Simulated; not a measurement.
## BaTiO3 (Barioperovskite): the effect of functional

The system is BaTiO3 (Barioperovskite).

```
CELL_PARAMETERS angstrom
3.98550 0.00000 0.00000
0.00000 2.83690 2.84515
0.00000 -2.83690 2.84515
ATOMIC_POSITIONS crystal
Ba 0.00000 0.00000 0.00000
Ti 0.50000 0.51240 0.51240
O 0.50000 0.99184 0.50524
O 0.50000 0.50524 0.99184
O 0.00000 0.48740 0.48740
```

Alike in all runs:

```yaml
Program: an electronic-structure code
Task: band structure
Potentials_or_basis: built-in PAW
Cutoff: "420 eV (not typed: the program's choice for these potentials)"
k_mesh: 7 × 7 × 7
Occupations: fermi-dirac, width 0.05 eV
Spin: no spin polarisation
```

Task: One run gave: gap on the mesh 1.94 eV; pressure -3.9 GPa; largest force 0.29 eV/Å. Which functional did it use?
A. LDA
B. PBEsol
C. PBE

Result: B.

```tsv
functional	gap on the mesh (eV)	pressure (GPa)	largest force (eV/Å)
LDA	1.90	-8.7	0.33
PBE	1.98	2.3	0.27
PBEsol	1.94	-3.9	0.29
```

Caveats: the k mesh misses the band edges, so the gap on the mesh is wider than the one along the path; spin-orbit coupling is left out, which moves the levels of the heavy elements; the PAW data sets come from PBE, with cores solved anew for the run's functional, which leaves a small shift of forces and pressure (some runs).

Wall time of the runs with 5 atoms in the input: PBE band structure, 28 s; PBEsol band structure, 30 s; LDA band structure, 38 s. They ran on one thread of Intel Xeon at 2.3 GHz. The times give a sense of scale, and aren't a controlled comparison. The hosts were shared, and the program was a development build.
